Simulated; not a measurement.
# AlGaAs₂: a line through a two-coordinate scan

Aim: follow the energy of AlGaAs2 (R3m, No. 160; 8 atoms in the cell) along one coordinate, amplitude of mode 5 (61 cm⁻¹), with the other held at amplitude of mode 4 (61 cm⁻¹) = −0.128 Å.

Method: DFT PBEsol, scalar-relativistic, plane waves, PAW.

2 further runs of the same task are left out: 2 set aside as unsound or not needed. Runs told in other sessions of the task aren't counted.

## (1) The structure to begin with

Symmetry: R3m, No. 160, trigonal system. Conventional cell: a = 4.009 Å, b = 4.009 Å, c = 19.631 Å, α = 90.00°, β = 90.00°, γ = 120.00°. Around Al (site symmetry 3m) lie 4 As at 2.45 to 2.46 Å. Ga (site symmetry 3m) has 4 As at 2.45 to 2.46 Å in its first shell of neighbours. As (site symmetry 3m) has 3 Ga at 2.46 Å and 1 Al at 2.46 Å in its first shell of neighbours. Around As (site symmetry 3m) lie 3 Al at 2.45 Å and 1 Ga at 2.45 Å.

Coordinates:

```cif
data_structure
_symmetry_space_group_name_H-M 'P 1'
_symmetry_Int_Tables_number 1
_cell_length_a 6.9409
_cell_length_b 6.9409
_cell_length_c 6.9409
_cell_angle_alpha 33.569
_cell_angle_beta 33.569
_cell_angle_gamma 33.569
_cell_volume 91.07
loop_
_atom_site_label
_atom_site_type_symbol
_atom_site_fract_x
_atom_site_fract_y
_atom_site_fract_z
_atom_site_occupancy
Al1 Al 0.99976 0.99976 0.99976 1
Ga1 Ga 0.50013 0.50013 0.50013 1
As1 As 0.12500 0.12500 0.12500 1
As2 As 0.62511 0.62511 0.62511 1
```

It goes back to an entry of the Materials Project, which need not be the stable form.

It is the result of an earlier relaxation at this level (volume 22.77 Å³/atom; gap on the mesh: 0.82 eV).

## (2) Plan of the line

The energy is mapped over two normal modes frozen in (zone-centre modes of the cell shown, which folds in the wave vector (0, 1/2, 1/2) of the primitive cell).

- amplitude of mode 4 (61 cm⁻¹), largest displacement: 9 values from −0.511 to 0.511 Å
- amplitude of mode 5 (61 cm⁻¹), largest displacement: 9 values from −0.511 to 0.511 Å

Nothing else is relaxed (the cell and all other modes fixed). Energies count from the relaxed high-symmetry cell. Points are written as (first, second).

The modes come from a phonon run on the reference cell, made beforehand.

The patterns, per unit of each coordinate (Å):

```
atom      x1      y1     z1      x2      y2      z2
 Al1   0.281  -0.486  0.000  -0.349  -0.202  -0.548
 Al2  -0.281   0.486  0.000   0.349   0.202   0.548
 Ga3  -0.500   0.866  0.000   0.111   0.064   0.992
 Ga4   0.500  -0.866  0.000  -0.111  -0.064  -0.992
 As5   0.463  -0.803  0.000  -0.343  -0.198  -0.562
 As6  -0.463   0.803  0.000   0.343   0.198   0.562
 As7  -0.293   0.508  0.000   0.116   0.067   0.935
 As8   0.293  -0.508  0.000  -0.116  -0.067  -0.935
```

## (3) Point (−0.128 Å, −0.511 Å)

File input.yaml:

```yaml
crystal:
  lattice:
    - [2.0043598368, -3.471653074, 0.0]
    - [2.0043598368, 1.1572176913, 6.5436546948]
    - [-6.0130795104, -3.471653074, 0.0]
  atoms:
    - { symbol: Al, position: [0.4820988988, 1.0420712006, 0.4843374923] }
    - { symbol: Al, position: [0.0179011012, 0.956515321, 1.0151913483] }
    - { symbol: Ga, position: [0.5318805031, 0.4229418989, -0.0162610233] }
    - { symbol: Ga, position: [0.9681194969, 0.5778377171, 0.5165208953] }
    - { symbol: As, position: [0.470455585, 0.4188889805, 0.6105197993] }
    - { symbol: As, position: [0.029544415, 0.3310952729, 0.1394749519] }
    - { symbol: As, position: [0.5187127469, 0.8022927767, 0.1106550293] }
    - { symbol: As, position: [-0.0187127469, 0.9483628323, 0.6395635071] }
basis:
  ecutwfc: 420
kpoints:
  mp_grid: { grid: [8, 4, 4] }
hamiltonian:
  xc: pbesol
  pseudopotentials: { kind: paw, paw: { folder: soft_1 } }
scf:
  occupations: { method: gaussian, width: 0.05 }
output:
  forces: true
  stress: true
  eigenvalues: true
```

Command:

```console
$ dft run input.yaml --threads 2 --pin off --max-ram 4096MiB --backend cpu --events-out ev --progress --plain --runs-dir out
```

Log, cut to the lines that bear on the results:

```text
Warning: <dir> the record states the generating functional pbe (its physics header spells it `PBE`), which answers neither for hamiltonian.xc's functional nor for the pbesol family's — results may be inconsistent (PPs are generated against a specific XC)
[...]
Warning: RAYON_NUM_THREADS=2 ignored (pool sized by the plan → 2); use --threads N
[...]
Pseudopotentials: kind: paw
Pseudopotential: Al, paw, valence charge 3, recommended cutoff 420 eV (normal), <dir>
Pseudopotential: Ga, paw, valence charge 13, recommended cutoff 420 eV (normal), <dir>
Pseudopotential: As, paw, valence charge 15, recommended cutoff 420 eV (normal), <dir>
Functional definition: PBEsol
[...]
Crystal: 8 atoms, lattice volume = 182.135 Å³
Basis set: ecut = 420 eV, 3559 PW (Γ), exchange–correlation on 54×96×96 points (8 copies of the dense FFT grid, shifted against one another)
Bands: 56, of which v1, the nominal top of the filled ones, is band 46 counted from 1 (45 counted from 0)
Symmetry: 1 space group operations
Space group: P1 (ITA 1), of the structure as read, at distance tolerance 5.7e-5 Å
k-points: 68 of 128 (time reversal used)
[...]
SCF iter   1: F=—  HF=-27790.347317 eV  |F-HF|=—  |Δ(HF+E_count)|=         —  Δρ=4.00e-2  dr2=2.05e0  ethr=3.10e-3  ⟨swp⟩=6.8  Hψ=14816  notcnv=0  defer=7
[...]
SCF iter   9: F=-27789.797019 eV  HF=-27789.797019 eV  |F-HF|=5.33e-8  |Δ(HF+E_count)|=   1.91e-7  Δρ=3.55e-6  dr2=2.87e-8  ethr=1.09e-10  ⟨swp⟩=10.8  Hψ=17536  notcnv=0
[...]
SCF converged after 9 iterations
Free energy (F): -27789.797019 eV
[...]
E sigma→0 (E₀):  -27789.797016 eV
Entropy (-TS):   -0.000007 eV (-0.001 meV/atom)
Fermi energy:    7.260718 eV
[...]
--- Forces (eV/Å), atoms counted from 1 ---
  atom   1  Al     0.27671185     0.12872796    -0.42513439
  atom   2  Al     0.34646203     0.25959644    -0.11633530
  atom   3  Ga     0.32804519     0.37844629     0.25873316
  atom   4  Ga     0.25287069     0.02228350    -0.81369716
  atom   5  As    -0.44092037    -0.46578430    -0.23644821
  atom   6  As    -0.15832117     0.04396613     0.64240433
  atom   7  As    -0.26721954    -0.03223733     0.99734051
  atom   8  As    -0.33762873    -0.33499867    -0.30684378
[...]
--- Stress (GPa, compression-positive) ---
       -2.810343      -1.357403       0.258631
       -1.357402      -1.085308      -0.445550
        0.258628      -0.445547      -1.578558
  P = ⅓ Tr σ = -1.8247 GPa (-18.247 kbar)
--- Band table (eV; the first three rows and the last of 68) ---
[...]
```

It took 33 s on 2 threads of Arm Neoverse V2, shared host; peak memory 0.73 GiB.

That is 0.81 eV from the zero.

## (4) Grid point (−0.128 Å, −0.383 Å)

File input.yaml:

```yaml
crystal:
  lattice:
    - [2.0043598368, -3.471653074, 0.0]
    - [2.0043598368, 1.1572176913, 6.5436546948]
    - [-6.0130795104, -3.471653074, 0.0]
  atoms:
    - { symbol: Al, position: [0.4820988988, 1.03137253, 0.4881957338] }
    - { symbol: Al, position: [0.0179011012, 0.9672139916, 1.0113331068] }
    - { symbol: Ga, position: [0.5318805031, 0.4423114542, -0.0121616797] }
    - { symbol: Ga, position: [0.9681194969, 0.5584681618, 0.5124215517] }
    - { symbol: As, position: [0.470455585, 0.4079104718, 0.61414061] }
    - { symbol: As, position: [0.029544415, 0.3420737816, 0.1358541412] }
    - { symbol: As, position: [0.5187127469, 0.82055868, 0.1142700034] }
    - { symbol: As, position: [-0.0187127469, 0.930096929, 0.635948533] }
basis:
  ecutwfc: 420
kpoints:
  mp_grid: { grid: [8, 4, 4] }
hamiltonian:
  xc: pbesol
  pseudopotentials: { kind: paw, paw: { folder: soft_1 } }
scf:
  occupations: { method: gaussian, width: 0.05 }
output:
  forces: true
  stress: true
  eigenvalues: true
  write_density: true
  write_potential: true
  elf: true
  volumetric_format: npy
```

Command:

```console
$ dft run input.yaml --threads 2 --pin off --max-ram 4096MiB --backend cpu --events-out ev --progress --plain --runs-dir out
```

Log, cut to the lines that bear on the results:

```text
Warning: <dir> the record states the generating functional pbe (its physics header spells it `PBE`), which answers neither for hamiltonian.xc's functional nor for the pbesol family's — results may be inconsistent (PPs are generated against a specific XC)
[...]
Warning: RAYON_NUM_THREADS=2 ignored (pool sized by the plan → 2); use --threads N
[...]
[... 5 set-up lines as earlier in the session ...]
[...]
Crystal: 8 atoms, lattice volume = 182.135 Å³
Basis set: ecut = 420 eV, 3559 PW (Γ), exchange–correlation on 54×96×96 points (8 copies of the dense FFT grid, shifted against one another)
Bands: 56, of which v1, the nominal top of the filled ones, is band 46 counted from 1 (45 counted from 0)
[... 1 set-up line as earlier in the session ...]
[...]
SCF iter   9: F=-27790.153845 eV  HF=-27790.153845 eV  |F-HF|=6.61e-8  |Δ(HF+E_count)|=   1.94e-7  Δρ=3.73e-6  dr2=3.14e-8  ethr=1.09e-10  ⟨swp⟩=14.3  Hψ=31636  notcnv=0
[...]
SCF converged after 9 iterations
Free energy (F): -27790.153845 eV
[...]
E sigma→0 (E₀):  -27790.153845 eV
Fermi energy:    7.258030 eV
[...]
--- Forces (eV/Å), atoms counted from 1 ---
  atom   1  Al     0.19631746     0.08331879    -0.27826541
  atom   2  Al     0.25601424     0.20345038    -0.05733143
  atom   3  Ga     0.22630628     0.31159093     0.22121510
  atom   4  Ga     0.22205971    -0.00568963    -0.57066429
  atom   5  As    -0.31397771    -0.38075592    -0.17451404
  atom   6  As    -0.14642995     0.05858122     0.43136333
  atom   7  As    -0.20854134    -0.00936086     0.66851681
  atom   8  As    -0.23174870    -0.26113511    -0.24030279
[...]
--- Stress (GPa, compression-positive) ---
       -1.980982      -0.973044       0.358458
       -0.973044      -0.756410      -0.241824
        0.358453      -0.241820      -0.947771
  P = ⅓ Tr σ = -1.2284 GPa (-12.284 kbar)
--- Band table (eV; the first three rows and the last of 68) ---
[...]
```

Run time: 47 s. Hardware: 2 threads of Arm Neoverse V2, shared host; peak memory 0.74 GiB.

Density in a lattice plane of the grid's cell (edges 6.94 and 6.94 Å, at 0.519 of the third edge), which holds Al and Ga and As.

Ten even steps from '0' (0.02 e/Å³) to '9' (41.42 e/Å³):
```
000000000144000000000000
000000000000000000000000
000000000000000000000000
000000000000000000000000
000000000000000000000000
000000000000000000000000
000000000242000000000000
000000001562000000000000
000000000110000000000000
000000000000000000000000
000000000000000000000000
000000000000000000000000
000000000000000000000000
000000000000000000000000
000000000000000000000000
000000000000000000000000
000000000000000000036300
000000000000000000178200
000000000012100000121000
000000000169300000000000
```
Columns run along the first of these edges and rows up along the second, over one cell in 24 and 20 even steps from the bottom left corner. Atoms in the plane (fractional): Al at (0.03, 0.49), Ga at (0.44, 0.99), As at (0.82, 0.11).

ELF in the same plane.

Values, 12 rows by 12 columns:
```
0.08 0.02 0.06 0.25 0.24 0.07 0.21 0.29 0.37 0.51 0.54 0.32
0.03 0.03 0.05 0.24 0.33 0.43 0.55 0.29 0.07 0.08 0.08 0.04
0.10 0.10 0.09 0.33 0.67 0.73 0.68 0.52 0.12 0.02 0.02 0.05
0.34 0.27 0.35 0.64 0.56 0.20 0.50 0.59 0.17 0.02 0.06 0.20
0.31 0.10 0.77 0.81 0.37 0.13 0.59 0.56 0.11 0.04 0.15 0.40
0.06 0.02 0.89 0.83 0.62 0.59 0.61 0.29 0.05 0.05 0.20 0.26
0.17 0.23 0.69 0.66 0.51 0.40 0.21 0.06 0.02 0.06 0.29 0.40
0.85 0.44 0.20 0.13 0.07 0.05 0.03 0.02 0.05 0.31 0.72 0.89
0.69 0.25 0.04 0.02 0.03 0.06 0.07 0.09 0.36 0.68 0.72 0.76
0.52 0.16 0.03 0.04 0.15 0.25 0.23 0.31 0.71 0.57 0.14 0.46
0.53 0.11 0.03 0.14 0.28 0.23 0.18 0.33 0.77 0.29 0.09 0.56
0.35 0.05 0.05 0.25 0.24 0.04 0.04 0.32 0.71 0.60 0.62 0.66
```
Columns run along the first of these edges and rows up along the second, over one cell in 12 and 12 even steps from the bottom left corner. Atoms in the plane (fractional): Al at (0.03, 0.49), Ga at (0.44, 0.99), As at (0.82, 0.11).

Both are smooth fields of the valence electrons: close to the nuclei they are not physical.

Maxima of ELF outside the ion cores: 0.93 on the Al–As line, 0.9 Å from Al; 0.90 on the As–Al line, 1.3 Å from As; 0.79 on the As–Ga line, 1.1 Å from As.

On the map this point reads 0.46 eV.

## (5) Grid point (−0.128 Å, −0.256 Å)

File input.yaml:

```yaml
crystal:
  lattice:
    - [2.0043598368, -3.471653074, 0.0]
    - [2.0043598368, 1.1572176913, 6.5436546948]
    - [-6.0130795104, -3.471653074, 0.0]
  atoms:
    - { symbol: Al, position: [0.4820988988, 1.0206822307, 0.4920509563] }
    - { symbol: Al, position: [0.0179011012, 0.9779042909, 1.0074778843] }
    - { symbol: Ga, position: [0.5318805031, 0.4616658534, -0.0080655437] }
    - { symbol: Ga, position: [0.9681194969, 0.5391137626, 0.5083254157] }
    - { symbol: As, position: [0.470455585, 0.3969405536, 0.6177585875] }
    - { symbol: As, position: [0.029544415, 0.3530436998, 0.1322361637] }
    - { symbol: As, position: [0.5187127469, 0.8388102906, 0.1178821488] }
    - { symbol: As, position: [-0.0187127469, 0.9118453184, 0.6323363876] }
basis:
  ecutwfc: 420
kpoints:
  mp_grid: { grid: [8, 4, 4] }
hamiltonian:
  xc: pbesol
  pseudopotentials: { kind: paw, paw: { folder: soft_1 } }
scf:
  occupations: { method: gaussian, width: 0.05 }
output:
  forces: true
  stress: true
  eigenvalues: true
```

Command:

```console
$ dft run input.yaml --threads 2 --pin off --max-ram 4096MiB --backend cpu --events-out ev --progress --plain --runs-dir out
```

Log, cut to the lines that bear on the results:

```text
Warning: <dir> the record states the generating functional pbe (its physics header spells it `PBE`), which answers neither for hamiltonian.xc's functional nor for the pbesol family's — results may be inconsistent (PPs are generated against a specific XC)
[...]
Warning: RAYON_NUM_THREADS=2 ignored (pool sized by the plan → 2); use --threads N
[...]
[... 5 set-up lines as earlier in the session ...]
[...]
Crystal: 8 atoms, lattice volume = 182.135 Å³
Basis set: ecut = 420 eV, 3559 PW (Γ), exchange–correlation on 54×96×96 points (8 copies of the dense FFT grid, shifted against one another)
Bands: 56, of which v1, the nominal top of the filled ones, is band 46 counted from 1 (45 counted from 0)
[... 1 set-up line as earlier in the session ...]
[...]
SCF iter   9: F=-27790.393663 eV  HF=-27790.393663 eV  |F-HF|=6.74e-8  |Δ(HF+E_count)|=   1.97e-7  Δρ=3.62e-6  dr2=2.94e-8  ethr=1.09e-10  ⟨swp⟩=11.0  Hψ=18131  notcnv=0
[...]
SCF converged after 9 iterations
Free energy (F): -27790.393663 eV
[...]
E sigma→0 (E₀):  -27790.393663 eV
Fermi energy:    7.254320 eV
[...]
--- Forces (eV/Å), atoms counted from 1 ---
  atom   1  Al     0.10950163     0.03498366    -0.14819169
  atom   2  Al     0.14477996     0.13125723    -0.01736794
  atom   3  Ga     0.11535779     0.23575148     0.16948197
  atom   4  Ga     0.16923297    -0.04108399    -0.34124667
  atom   5  As    -0.17569285    -0.28231688    -0.11560164
  atom   6  As    -0.11678740     0.07631304     0.24430724
  atom   7  As    -0.13161229     0.02376441     0.38170366
  atom   8  As    -0.11478009    -0.17866903    -0.17306689
[...]
--- Stress (GPa, compression-positive) ---
       -1.127005      -0.538979       0.305655
       -0.538979      -0.445783      -0.119460
        0.305651      -0.119456      -0.455559
  P = ⅓ Tr σ = -0.6761 GPa (-6.761 kbar)
--- Band table (eV; the first three rows and the last of 68) ---
[...]
```

Wall time 36 s (2 threads of Arm Neoverse V2, shared host); peak memory 0.74 GiB.

Energy on the map's scale: 0.22 eV.

(Part 1 of 2 ends here.)
